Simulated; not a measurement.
# ZnPt3: candidate structures, part 2 of 4

2 trial structures of ZnPt3 are relaxed, then compared.

DFT PBE, scalar-relativistic, plane waves, PAW. The steps go on from the part before.

## (4) Full relaxation (candidate A)

input.yaml

```yaml
crystal:
  lattice:
    - [3.9271897446, 0.0, 0.0]
    - [0.0, 3.9271897446, 0.0]
    - [0.0, 0.0, 3.9271897446]
  atoms:
    - { symbol: Zn, position: [0.0, 0.0, 0.0] }
    - { symbol: Pt, position: [0.0, 0.5, 0.5] }
    - { symbol: Pt, position: [0.5, 0.0, 0.5] }
    - { symbol: Pt, position: [0.5, 0.5, 0.0] }
basis:
  ecutwfc: 420
kpoints:
  mp_grid: { grid: [12, 12, 12] }
hamiltonian:
  xc: pbe
scf:
  occupations: { method: gaussian, width: 0.1 }
output:
  forces: true
  stress: true
  eigenvalues: true
relax:
  adjacent_minimum: "off"
  f_tol: 0.01
  max_steps: 80
  cell: { stress_tol: 0.05 }
```

Launch:

```
> dft run input.yaml --threads 1 --pin off --max-ram 2560MiB --backend cpu --events-out ev --progress --plain --runs-dir out
```

The log of the run:

```text
Warning: RAYON_NUM_THREADS=1 ignored (pool sized by the plan → 1); use --threads N
Engine: dft, x86_64-unknown-linux-gnu
Pseudopotentials: kind: paw
Pseudopotential: Zn, paw, valence charge 12, recommended cutoff 420 eV (normal), Zn.paw
Pseudopotential: Pt, paw, valence charge 18, recommended cutoff 420 eV (normal), Pt.paw
Functional definition: PBE
  parameter kappa = 0.804
  parameter beta = 0.06672455060314922
  exchange = pbe_x(kappa = kappa, mu = beta*pi^2/3)
  correlation = pbe_c(beta = beta)
Crystal: 4 atoms, lattice volume = 60.568 Å³
Basis set: ecut = 420 eV, 1213 PW (Γ), exchange–correlation on 54×54×54 points (8 copies of the dense FFT grid, shifted against one another)
Bands: 40, of which v1, the nominal top of the filled ones, is band 33 counted from 1 (32 counted from 0)
Symmetry: 48 space group operations
Space group: Pm-3m (ITA 221), of the structure as read, at distance tolerance 3.9e-5 Å
k-points: 84 of 1728
Non-local potential: Zn, projectors of the file, l = 0: 2, l = 1: 2, l = 2: 3, l = 3: 1
Non-local potential: Pt, projectors of the file, l = 0: 3, l = 1: 2, l = 2: 2, l = 3: 1
PAW form: soft (Blöchl's): semilocal exchange-correlation on the pseudo side does not see the compensation charge
PAW one-centre angular grid: Zn, 590 points (default); XC on 64 Gauss nodes
PAW one-centre angular grid: Pt, 590 points (default); XC on 64 Gauss nodes
Initial density: superposition of atomic densities (neutral atoms: chi_scale 0, normalization atom), corrected by the library's trained network
Initial wavefunctions: pseudopotential atomic-orbital guess
Functional: x = pbe(κ = 0.804, μ = 0.2195149727645171), c = pbe(β = 0.06672455060314922)
SCF iter   1: F=—  HF=-40889.360981 eV  |F-HF|=—  |Δ(HF+E_count)|=         —  Δρ=4.03e-3  dr2=5.39e-3  ethr=1.77e-3  ⟨swp⟩=5.7  Hψ=11956  notcnv=0  defer=12
preconditioner: auto → Kerker (q_TF=auto, 2.768 Å⁻¹)  [metal: Δε(μ)=0.003 eV  Ē_g=9.485 eV  σ=0.100 eV  W_gap=0.02  n_scr=18 (ndim 8)  ℏωp=30.9 eV  f_vac=0.000  D(μ)=3.71/eV (n_scr^D=32)]
SCF iter   2: F=—  HF=-40889.363286 eV  |F-HF|=—  |Δ(HF+E_count)|=   2.31e-3  Δρ=2.24e-3  dr2=1.94e-3  ethr=8.17e-6  ⟨swp⟩=2.0  Hψ=5150  notcnv=0  defer=13
SCF iter   3: F=—  HF=-40889.363434 eV  |F-HF|=—  |Δ(HF+E_count)|=   1.48e-4  Δρ=3.88e-4  dr2=5.71e-5  ethr=2.93e-6  ⟨swp⟩=2.0  Hψ=4471  notcnv=0  defer=13
SCF iter   4: F=—  HF=-40889.363448 eV  |F-HF|=—  |Δ(HF+E_count)|=   1.40e-5  Δρ=2.41e-4  dr2=3.00e-5  ethr=8.66e-8  ⟨swp⟩=2.0  Hψ=4869  notcnv=0  defer=13
SCF iter   5: F=—  HF=-40889.363438 eV  |F-HF|=—  |Δ(HF+E_count)|=   9.98e-6  Δρ=6.09e-5  dr2=3.07e-6  ethr=4.54e-8  ⟨swp⟩=2.0  Hψ=4506  notcnv=0  defer=13
SCF iter   6: F=—  HF=-40889.363438 eV  |F-HF|=—  |Δ(HF+E_count)|=   2.93e-7  Δρ=2.32e-5  dr2=1.55e-7  ethr=4.65e-9  ⟨swp⟩=2.0  Hψ=4768  notcnv=0  defer=13
SCF iter   7: F=-40889.363438 eV  HF=-40889.363438 eV  |F-HF|=5.26e-9  |Δ(HF+E_count)|=   3.04e-8  Δρ=4.30e-6  dr2=1.20e-8  ethr=1.52e-10  ⟨swp⟩=7.2  Hψ=13288  notcnv=0
SCF 1 converged in 7 iterations: F = -40889.363438 eV  dr2 = 1.20e-8
relax step   1: F+E_penalty+E_count = -40889.36343807 eV  Δ(F+E_penalty+E_count) = +0.000e0 eV  max|allowed force component| = 3.140e-28 eV/Å  Δτ_max = 0.0000 Å  P = +0.266 GPa  Ω = 60.568 Å³  (7 SCF iters, dr2 threshold 1.00e-7 eV, accepted)
Crystal: 4 atoms, lattice volume = 60.744 Å³
Initial density: handed on by an earlier stage of this run
Initial wavefunctions: those handed on with the density
iter 1 solved again at ethr=1.21e-7 eV; its pass at ethr=3.10e-3 eV (dr2=8.00e-5 eV) is discarded
SCF iter   1: F=—  HF=-40889.363285 eV  |F-HF|=—  |Δ(HF+E_count)|=         —  Δρ=3.44e-4  dr2=9.59e-5  ethr=1.21e-7  ⟨swp⟩=2.0  Hψ=13750  notcnv=0
preconditioner: auto → Kerker (q_TF=auto, 2.766 Å⁻¹)  [metal: Δε(μ)=0.003 eV  Ē_g=9.462 eV  σ=0.100 eV  W_gap=0.02  n_scr=18 (ndim 8)  ℏωp=30.9 eV  f_vac=0.000  D(μ)=3.87/eV (n_scr^D=32)]
SCF iter   2: F=—  HF=-40889.363292 eV  |F-HF|=—  |Δ(HF+E_count)|=   6.46e-6  Δρ=1.82e-4  dr2=2.77e-5  ethr=1.21e-7  ⟨swp⟩=1.0  Hψ=3361  notcnv=0
SCF iter   3: F=—  HF=-40889.363286 eV  |F-HF|=—  |Δ(HF+E_count)|=   5.22e-6  Δρ=7.77e-5  dr2=4.38e-6  ethr=4.20e-8  ⟨swp⟩=2.0  Hψ=4077  notcnv=0
SCF iter   4: F=—  HF=-40889.363285 eV  |F-HF|=—  |Δ(HF+E_count)|=   1.67e-6  Δρ=2.55e-5  dr2=4.53e-7  ethr=6.64e-9  ⟨swp⟩=2.0  Hψ=4880  notcnv=0
iter 5 did not close the SCF: its close was put off for the readings that it lacked (scf_convergence_deferred on its scf_iter line)
SCF iter   5: F=-40889.363285 eV  HF=-40889.363285 eV  |F-HF|=1.09e-8  |Δ(HF+E_count)|=   1.16e-7  Δρ=8.42e-6  dr2=3.23e-8  ethr=6.86e-10  ⟨swp⟩=2.1  Hψ=4560  notcnv=0
SCF iter   6: F=-40889.363285 eV  HF=-40889.363285 eV  |F-HF|=7.93e-10  |Δ(HF+E_count)|=   3.46e-9  Δρ=1.63e-6  dr2=1.50e-9  ethr=4.90e-11  ⟨swp⟩=2.0  Hψ=10729  notcnv=0
SCF 2 converged in 6 iterations: F = -40889.363285 eV  dr2 = 1.50e-9
relax step   2: F+E_penalty+E_count = -40889.36328452 eV  Δ(F+E_penalty+E_count) = +1.535e-4 eV  max|allowed force component| = 1.261e-29 eV/Å  Δτ_max = 0.0000 Å  P = -0.345 GPa  Ω = 60.744 Å³  energy of the carried Pulay correction = -1.095e-4 eV  (6 SCF iters, dr2 threshold 1.78e-7 eV, rejected (line search))
Crystal: 4 atoms, lattice volume = 60.645 Å³
iter 1 solved again at ethr=3.89e-8 eV; its pass at ethr=3.10e-3 eV (dr2=2.57e-5 eV) is discarded
SCF iter   1: F=—  HF=-40889.363436 eV  |F-HF|=—  |Δ(HF+E_count)|=         —  Δρ=1.92e-4  dr2=2.98e-5  ethr=3.89e-8  ⟨swp⟩=2.0  Hψ=13745  notcnv=0
preconditioner: auto → Kerker (q_TF=auto, 2.767 Å⁻¹)  [metal: Δε(μ)=0.002 eV  Ē_g=9.477 eV  σ=0.100 eV  W_gap=0.01  n_scr=18 (ndim 8)  ℏωp=30.9 eV  f_vac=0.000  D(μ)=3.82/eV (n_scr^D=32)]
SCF iter   2: F=—  HF=-40889.363461 eV  |F-HF|=—  |Δ(HF+E_count)|=   2.48e-5  Δρ=1.02e-4  dr2=8.58e-6  ethr=3.89e-8  ⟨swp⟩=1.0  Hψ=3360  notcnv=0
SCF iter   3: F=—  HF=-40889.363458 eV  |F-HF|=—  |Δ(HF+E_count)|=   3.12e-6  Δρ=4.25e-5  dr2=1.33e-6  ethr=1.30e-8  ⟨swp⟩=2.0  Hψ=4060  notcnv=0
SCF iter   4: F=—  HF=-40889.363454 eV  |F-HF|=—  |Δ(HF+E_count)|=   4.12e-6  Δρ=1.42e-5  dr2=1.39e-7  ethr=2.01e-9  ⟨swp⟩=2.0  Hψ=4872  notcnv=0
SCF iter   5: F=—  HF=-40889.363454 eV  |F-HF|=—  |Δ(HF+E_count)|=   3.61e-8  Δρ=4.74e-6  dr2=1.03e-8  ethr=2.10e-10  ⟨swp⟩=2.1  Hψ=4544  notcnv=0
SCF iter   6: F=—  HF=-40889.363454 eV  |F-HF|=—  |Δ(HF+E_count)|=   1.11e-9  Δρ=9.18e-7  dr2=4.96e-10  ethr=1.56e-11  ⟨swp⟩=2.0  Hψ=4846  notcnv=0
SCF iter   7: F=-40889.363454 eV  HF=-40889.363454 eV  |F-HF|=2.18e-11  |Δ(HF+E_count)|=  7.28e-11  Δρ=2.24e-7  dr2=3.04e-11  ethr=1.00e-12  ⟨swp⟩=3.0  Hψ=12845  notcnv=0
SCF 3 converged in 7 iterations: F = -40889.363454 eV  dr2 = 3.04e-11
relax step   3: F+E_penalty+E_count = -40889.36345357 eV  Δ(F+E_penalty+E_count) = -1.550e-5 eV  max|allowed force component| = 4.733e-29 eV/Å  Δτ_max = 0.0000 Å  P = -0.001 GPa  Ω = 60.645 Å³  energy of the carried Pulay correction = -4.769e-5 eV  (7 SCF iters, accepted)
Initial wavefunctions: pseudopotential atomic-orbital guess (no wavefunctions were taken with the density)
iter 1 solved again at ethr=4.38e-8 eV; its pass at ethr=3.10e-3 eV (dr2=2.89e-5 eV) is discarded
SCF iter   1: F=—  HF=-40889.363478 eV  |F-HF|=—  |Δ(HF+E_count)|=         —  Δρ=3.13e-6  dr2=1.09e-9  ethr=4.38e-8  ⟨swp⟩=3.0  Hψ=20498  notcnv=0
eigensolver tolerance schedule: the retry pair's looser diagonalisation over-reported the residual by 26475.23 of it (diagonalisation noise at 0.60 of the residual, at the tolerance the schedule requests for it); recorded, not acted on — ethr = c·dr2/N_el stays at c = 1.0e-1
preconditioner: auto → Kerker (q_TF=auto, 2.767 Å⁻¹)  [metal: Δε(μ)=0.003 eV  Ē_g=9.477 eV  σ=0.100 eV  W_gap=0.02  n_scr=18 (ndim 8)  ℏωp=30.9 eV  f_vac=0.000  D(μ)=3.83/eV (n_scr^D=32)]
SCF iter   2: F=—  HF=-40889.363497 eV  |F-HF|=—  |Δ(HF+E_count)|=   1.96e-5  Δρ=3.22e-6  dr2=2.83e-9  ethr=1.66e-12  ⟨swp⟩=3.0  Hψ=8299  notcnv=0
SCF iter   3: F=—  HF=-40889.363497 eV  |F-HF|=—  |Δ(HF+E_count)|=  1.02e-10  Δρ=1.13e-6  dr2=3.56e-10  ethr=1.66e-12  ⟨swp⟩=2.0  Hψ=4578  notcnv=0
iter 4 did not close the SCF: its close was put off for the readings that it lacked (scf_convergence_deferred on its scf_iter line)
SCF iter   4: F=-40889.363497 eV  HF=-40889.363497 eV  |F-HF|=3.64e-11  |Δ(HF+E_count)|=  2.40e-10  Δρ=2.10e-7  dr2=1.67e-11  ethr=1.00e-12  ⟨swp⟩=2.0  Hψ=3841  notcnv=0
iter 5 did not close the SCF: its close was put off for the readings that it lacked (scf_convergence_deferred on its scf_iter line)
SCF iter   5: F=-40889.363497 eV  HF=-40889.363497 eV  |F-HF|=7.28e-12  |Δ(HF+E_count)|=  3.64e-11  Δρ=6.12e-8  dr2=3.45e-12  ethr=1.00e-12  ⟨swp⟩=1.0  Hψ=3360  notcnv=0
iter 6 did not close the SCF: its close was put off for the readings that it lacked (scf_convergence_deferred on its scf_iter line)
SCF iter   6: F=-40889.363497 eV  HF=-40889.363497 eV  |F-HF|=1.46e-11  |Δ(HF+E_count)|=  1.46e-11  Δρ=2.88e-8  dr2=4.22e-13  ethr=1.00e-12  ⟨swp⟩=1.0  Hψ=3360  notcnv=0
iter 7 did not close the SCF: its close was put off for the readings that it lacked (scf_convergence_deferred on its scf_iter line)
SCF iter   7: F=-40889.363497 eV  HF=-40889.363497 eV  |F-HF|=0.00e0  |Δ(HF+E_count)|=  1.46e-11  Δρ=7.17e-9  dr2=3.82e-14  ethr=1.00e-12  ⟨swp⟩=1.0  Hψ=3360  notcnv=0
SCF iter   8: F=-40889.363497 eV  HF=-40889.363497 eV  |F-HF|=0.00e0  |Δ(HF+E_count)|=  7.28e-12  Δρ=1.57e-9  dr2=9.17e-16  ethr=1.00e-12  ⟨swp⟩=1.1  Hψ=7079  notcnv=0
SCF 4 converged in 8 iterations: F = -40889.363497 eV  dr2 = 9.17e-16
relax step   4: F+E_penalty+E_count = -40889.36349738 eV  Δ(F+E_penalty+E_count) = -4.382e-5 eV  max|allowed force component| = 8.138e-29 eV/Å  Δτ_max = 0.0000 Å  P = -0.001 GPa  Ω = 60.645 Å³  stress off target by 1.28e-3 GPa  SCF on the basis re-selected at this cell (its energy is not comparable with the rows above)  (8 SCF iters)
basis re-selected at this cell: Δ(F+E_penalty+E_count) = -4.382e-5 eV, ΔP = -0.000 GPa vs the last step (what re-selecting the basis moved, of the pressure what is left beyond the Pulay correction that the steps carried, after the strain that the cell walked since its last selection, with what the two solves' SCF thresholds leave and, on support functions, any second-order correction that the steps lacked; it is no measure of the basis error at this ecutwfc). This SCF's stress stands 1.28e-3 GPa from its target on what of the cell is left free (relax.cell.stress_tol is 5.00e-2 GPa) and its largest allowed force component is 8.14e-29 eV/Å (relax.f_tol is 1.00e-2 eV/Å): within both
SCF converged after 8 iterations
Free energy (F): -40889.363497 eV
Harris-Foulkes:  -40889.363497 eV  (|F-HF|=0.00e0)
Internal energy: -40889.344333 eV  (E = F + TS)
E sigma→0 (E₀):  -40889.353915 eV
Entropy (-TS):   -0.019165 eV (-4.791 meV/atom)
Fermi energy:    19.836668 eV
--- Per-component energies (eV) ---
  E_band       = -398.906134
  E_kinetic    = 2044.272829
  E_local      = -6111.956909  (includes V_loc(G=0)·N_el)
  E_nonlocal   = 1212.764742
  E_hartree    = 2340.105705
  E_xc         = -923.167906
  E_vxc        = -961.378460  (∫ρ·V_xc dr)
  E_paw        = -30189.996914  (= ΣΔE_a)
  E_vpaw       = -1262.819961  (= ΣTr[D̂ρ^β])
  E_aug_tail   = 0.000215  (compensation charges beyond the density's cutoff)
  E_ewald      = -9261.366094
  E_smearing   = -0.019165  (= −TS)
  E_closure    = 0.000000  (closes the sum)
  Σ components = -40889.363497   (vs F -40889.363497, Δ=0.00e0)
--- Forces (eV/Å), atoms counted from 1 ---
  atom   1  Zn     0.00000000     0.00000000    -0.00000000
  atom   2  Pt    -0.00000000     0.00000000     0.00000000
  atom   3  Pt    -0.00000000    -0.00000000    -0.00000000
  atom   4  Pt     0.00000000     0.00000000    -0.00000000
  max |Σ_I F_I| component: 7.84e-29 eV/Å
--- Stress (GPa, compression-positive) ---
       -0.001279      -0.000000      -0.000000
       -0.000000      -0.001279      -0.000000
       -0.000000      -0.000000      -0.001279
  P = ⅓ Tr σ = -0.0013 GPa (-0.013 kbar)
--- Band table (eV; the first three rows and the last of 84) ---
  k-point 0: bands = ["-78.4027", "-78.3703", "-78.3703", "-32.7873", "-32.7873", "-32.7873", "-32.5573", "-32.5573", "-32.5573", "-32.4714", "-32.4714", "-32.4714", "9.9636", "12.5736", "12.5736", "12.7939", "12.7939", "12.7939", "13.0055", "14.7909", "14.7909", "14.7909", "15.4183", "15.4183", "18.0757", "18.0757", "18.0757", "19.1443", "19.1443", "20.0977", "20.5447", "20.5447", "20.5447", "21.0705", "21.0705", "21.0705", "26.4815", "27.7154", "27.7154", "29.7427"]
  k-point 1: bands = ["-78.4022", "-78.3708", "-78.3703", "-32.7845", "-32.7845", "-32.7824", "-32.5581", "-32.5581", "-32.5575", "-32.4770", "-32.4736", "-32.4736", "10.0507", "12.5959", "12.6020", "12.8074", "12.8159", "12.8159", "13.0626", "14.7886", "14.8215", "14.8215", "15.3778", "15.4611", "17.9653", "17.9653", "18.0474", "19.0471", "19.1416", "20.0198", "20.0531", "20.0531", "20.5449", "20.6537", "21.6627", "21.6627", "26.5177", "27.6971", "27.9066", "29.8073"]
  k-point 2: bands = ["-78.4008", "-78.3722", "-78.3703", "-32.7763", "-32.7763", "-32.7679", "-32.5607", "-32.5607", "-32.5581", "-32.4931", "-32.4794", "-32.4794", "10.3085", "12.6561", "12.6788", "12.8450", "12.8780", "12.8780", "13.2283", "14.7821", "14.9107", "14.9107", "15.2493", "15.5922", "17.6808", "17.6808", "17.9700", "18.7577", "19.1283", "19.4483", "19.4483", "19.7420", "19.7959", "20.5455", "22.5503", "22.5503", "26.1430", "27.6462", "28.8639", "29.8294"]
  k-point 83: bands = ["-78.3810", "-78.3810", "-78.3810", "-32.9224", "-32.7151", "-32.7151", "-32.7151", "-32.5263", "-32.5263", "-32.4497", "-32.4497", "-32.4497", "12.4890", "12.4890", "12.4890", "12.7501", "13.2682", "13.2682", "14.4090", "14.4090", "14.4090", "16.2648", "16.2648", "16.2648", "17.9400", "17.9400", "17.9400", "18.6017", "18.6017", "18.8094", "18.8094", "18.8094", "19.6482", "20.1108", "20.1108", "20.1108", "24.0344", "24.7266", "24.7266", "24.7266"]
--- Relaxed structure (3 steps of the walk, 2 accepted, 1 SCFs on fresh bases) ---
  F+E_penalty+E_count = -40889.36349738 eV   max|allowed force component| = 8.138e-29 eV/Å   (the final SCF, on the basis selected at the relaxed cell)
  cell:  # Å, volume = 60.6447 Å³
    - [3.928839307972647, 1.6049416203226965e-35, 6.419766481290786e-35]
    - [4.814824860968089e-35, 3.928839307972647, 0.0]
    - [3.209883240645393e-35, 0.0, 3.928839307972647]
  atoms:
    - { symbol: Zn, position: [-3.6042036762563215e-46, 4.3673238229854244e-47, 3.0664188544365745e-47] }
    - { symbol: Pt, position: [3.356858837640293e-47, 0.49999999999999994, 0.49999999999999994] }
    - { symbol: Pt, position: [0.49999999999999994, -2.694748199832704e-47, 0.49999999999999994] }
    - { symbol: Pt, position: [0.49999999999999994, 0.49999999999999994, -6.504172922009358e-48] }
```

Run time: 56 s. Hardware: 1 thread of Intel Xeon Platinum 8259CL at 2.50GHz (Skylake/Cascade Lake), shared host; peak memory 0.51 GiB.

The steps of the relaxation:

| step | energy from step 1 (eV/cell) | largest force component (eV/Å) | pressure (GPa) | volume (Å³) |
| --- | --- | --- | --- | --- |
| 1 | 0.0000 | 0.0000 | 0.27 | 60.57 |
| 2 | 0.0002 | 0.0000 | -0.34 | 60.74 |
| 3 | 0.0000 | 0.0000 | 0.00 | 60.64 |
| 4 | -0.0001 | 0.0000 | 0.00 | 60.64 |

Step 1 is the start. Step 4 repeats the geometry before it on a plane-wave basis chosen anew for that cell, so its energy need not be comparable with the rows above. Step 2 was tried and not accepted.

|  | before | after | change |
| --- | --- | --- | --- |
| a (Å) | 3.927 | 3.929 | 0.0 % |
| b (Å) | 3.927 | 3.929 | 0.0 % |
| c (Å) | 3.927 | 3.929 | 0.0 % |
| volume (Å³/atom) | 15.14 | 15.16 | +0.1 % |
| shortest distance (Å) | 2.777 | 2.778 | 0.0 % |
| space group (0.01 Å) | Pm-3m | Pm-3m | same |

Forces and stress were held to the start's 48 operations: a distortion of lower symmetry was not tested.

## (5) Changing settings: mp_grid.grid [4, 4, 4], chi_scale 0.3

input.yaml

```yaml
crystal:
  lattice:
    - [3.928839308, 0.0, 0.0]
    - [0.0, 3.928839308, 0.0]
    - [0.0, 0.0, 3.928839308]
  atoms:
    - { symbol: Zn, position: [0.0, 0.0, 0.0] }
    - { symbol: Pt, position: [0.0, 0.5, 0.5] }
    - { symbol: Pt, position: [0.5, 0.0, 0.5] }
    - { symbol: Pt, position: [0.5, 0.5, 0.0] }
basis:
  ecutwfc: 420
kpoints:
  mp_grid: { grid: [4, 4, 4] }
hamiltonian:
  xc: pbe
scf:
  occupations: { method: gaussian, width: 0.1 }
  initial_density: { chi_scale: 0.3 }
output:
  forces: true
  eigenvalues: true
  stress: true
```

Launch:

```
> dft run input.yaml --threads 1 --pin off --max-ram 2560MiB --backend cpu --events-out ev --progress --plain --runs-dir out
```

The log of the run, shortened:

```text
Warning: RAYON_NUM_THREADS=1 ignored (pool sized by the plan → 1); use --threads N
[...]
[... 4 set-up lines as earlier in the session ...]
[...]
Crystal: 4 atoms, lattice volume = 60.645 Å³
[...]
--- Forces (eV/Å), atoms counted from 1 ---
  atom   1  Zn    -0.00000000     0.00000000     0.00000000
  atom   2  Pt     0.00000000     0.00000000     0.00000000
  atom   3  Pt     0.00000000    -0.00000000     0.00000000
  atom   4  Pt     0.00000000    -0.00000000     0.00000000
[...]
--- Stress (GPa, compression-positive) ---
       -0.621778       0.000000      -0.000000
        0.000000      -0.621778       0.000000
       -0.000000       0.000000      -0.621778
  P = ⅓ Tr σ = -0.6218 GPa (-6.218 kbar)
--- Band table (eV; the first three rows and the last of 10) ---
[...]
```

It took 2.4 s on 1 thread of Intel Xeon Platinum 8259CL at 2.50GHz (Skylake/Cascade Lake), shared host; peak memory 0.35 GiB.

| run | ending | energy change | pressure (GPa) | gap (eV) | force (eV/Å) | cycles | time |
| --- | --- | --- | --- | --- | --- | --- | --- |
| step 4 | converged | 0 | 0.0 | 0.00 | 0.00 | - | 56 s |
| variant | converged | -29.0 meV/atom | -0.6 | 0.00 | 0.00 | 10 | 2.4 s |

Changing the k-point mesh and start moves the energy by -29.0 meV/atom, and the pressure goes from 0.0 to -0.6 GPa. The energy is not variational in the mesh, so the sign tells nothing. Of the settings changed, the mesh is the one that moves energies this far. The variant is not converged in its settings.

## (6) Candidate B: BiF3 (D0_3) type (Fm-3m, No. 225)

The structure is cubic, space group Fm-3m (No. 225). Conventional cell: a = 6.321 Å, b = 6.321 Å, c = 6.321 Å, α = 90.00°, β = 90.00°, γ = 90.00°. Around Zn (site symmetry m-3m) lie 8 Pt at 2.74 Å. Pt (site symmetry m-3m) is surrounded by 8 Pt at 2.74 Å. Around Pt (site symmetry -43m) lie 4 Zn at 2.74 Å and 4 Pt at 2.74 Å.

```
Zn Pt
1.0
     0.00000    3.16028    3.16028
     3.16028    0.00000    3.16028
     3.16028    3.16028    0.00000
Zn Pt
1 3
Direct
  0.00000 0.00000 0.00000
  0.50000 0.50000 0.50000
  0.25000 0.25000 0.25000
  0.75000 0.75000 0.75000
```

## (7) A first look at the start (candidate B)

input.yaml

```yaml
crystal:
  lattice:
    - [0.0, 3.1602783506, 3.1602783506]
    - [3.1602783506, 0.0, 3.1602783506]
    - [3.1602783506, 3.1602783506, 0.0]
  atoms:
    - { symbol: Zn, position: [0.0, 0.0, 0.0] }
    - { symbol: Pt, position: [0.5, 0.5, 0.5] }
    - { symbol: Pt, position: [0.25, 0.25, 0.25] }
    - { symbol: Pt, position: [0.75, 0.75, 0.75] }
basis:
  ecutwfc: 420
kpoints:
  mp_grid: { grid: [6, 6, 6] }
hamiltonian:
  xc: pbe
scf:
  occupations: { method: gaussian, width: 0.1 }
  lower_state_search: "off"
output:
  forces: true
  stress: true
  eigenvalues: true
```

Launch:

```
> dft run input.yaml --threads 1 --pin off --max-ram 2560MiB --backend cpu --events-out ev --progress --plain --runs-dir out
```

The log of the run, shortened:

```text
Warning: RAYON_NUM_THREADS=1 ignored (pool sized by the plan → 1); use --threads N
[...]
[... 4 set-up lines as earlier in the session ...]
[...]
Crystal: 4 atoms, lattice volume = 63.126 Å³
[...]
--- Forces (eV/Å), atoms counted from 1 ---
  atom   1  Zn    -0.00000000    -0.00000000     0.00000000
  atom   2  Pt     0.00000000    -0.00000000    -0.00000000
  atom   3  Pt     0.00000000     0.00000000     0.00000000
  atom   4  Pt     0.00000000     0.00000000     0.00000000
[...]
--- Stress (GPa, compression-positive) ---
       -4.381238      -0.000000       0.000000
       -0.000000      -4.381238       0.000000
       -0.000000       0.000000      -4.381238
  P = ⅓ Tr σ = -4.3812 GPa (-43.812 kbar)
--- Band table (eV; the first three rows and the last of 16) ---
[...]
```

It took 4.3 s on 1 thread of Intel Xeon Platinum 8259CL at 2.50GHz (Skylake/Cascade Lake), shared host; peak memory 0.4 GiB.

From the probe: pressure -4.4 GPa, largest force 0.00 eV/Å, gap on this mesh 0.01 eV. With stress or forces this large, a rough relaxation on a coarse mesh goes ahead of the careful one.

[end of part 2 of 4]
